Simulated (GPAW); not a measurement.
GaGe:

```xyz
2
Lattice="0.0000 2.8978 2.8978 2.8978 0.0000 2.8978 2.8978 2.8978 0.0000" Properties=species:S:1:pos:R:3 pbc="T T T"
Ge    0.0000    0.0000    0.0000
Ga    1.4489    1.4489    1.4489
```

The cell comes from a database or a generator and needn't be the stable form of this composition.

```yaml
Program: GPAW 26.7.0
Task: relaxation of cell and atoms
Functional: PBEsol
Dispersion: D4
Potentials_or_basis: PAW data sets generated in the run's folder for this functional
Cutoff: 600 eV
Basis: pw
k_mesh: 8 × 8 × 8
Occupations: fermi-dirac, width 0.05 eV
Spin: no spin polarisation
```

At the start: pressure -2.9 GPa; volume 24.33 Å³/atom.

**Question.** How do energy, volume and symmetry change on relaxing?

**Answer.** Over 4 steps the energy falls by 12.6 meV/atom and the volume is 23.02 Å³/atom (-5.4 %); space group F-43m (No. 216, to 0.05 Å).

The path:
| step | energy change (eV) | largest force (eV/Å) | pressure (GPa) | volume (Å³) |
| --- | --- | --- | --- | --- |
| 1 | 0.0000 | 0.0000 | -2.93 | 48.67 |
| 2 | -0.0078 | 0.0000 | -2.49 | 48.21 |
| 3 | -0.0251 | 0.0000 | 0.24 | 45.84 |
| 4 | -0.0253 | 0.0000 | -0.01 | 46.03 |

Final structure:
```
CELL_PARAMETERS angstrom
0.00000 2.84455 2.84455
2.84455 0.00000 2.84455
2.84455 2.84455 0.00000
ATOMIC_POSITIONS crystal
Ge 0.00000 0.00000 0.00000
Ga 0.25000 0.25000 0.25000
```

Caveat: the real-space grid changes only in steps as the cell moves; pairwise dispersion overbinds metals, which lowers pressure and volume.

Timing: the PBEsol+D4 cell relaxation behind this (2 atoms in its input) took 58 s of wall time on one thread of Arm Neoverse V2. The host was shared, so the time is rough.
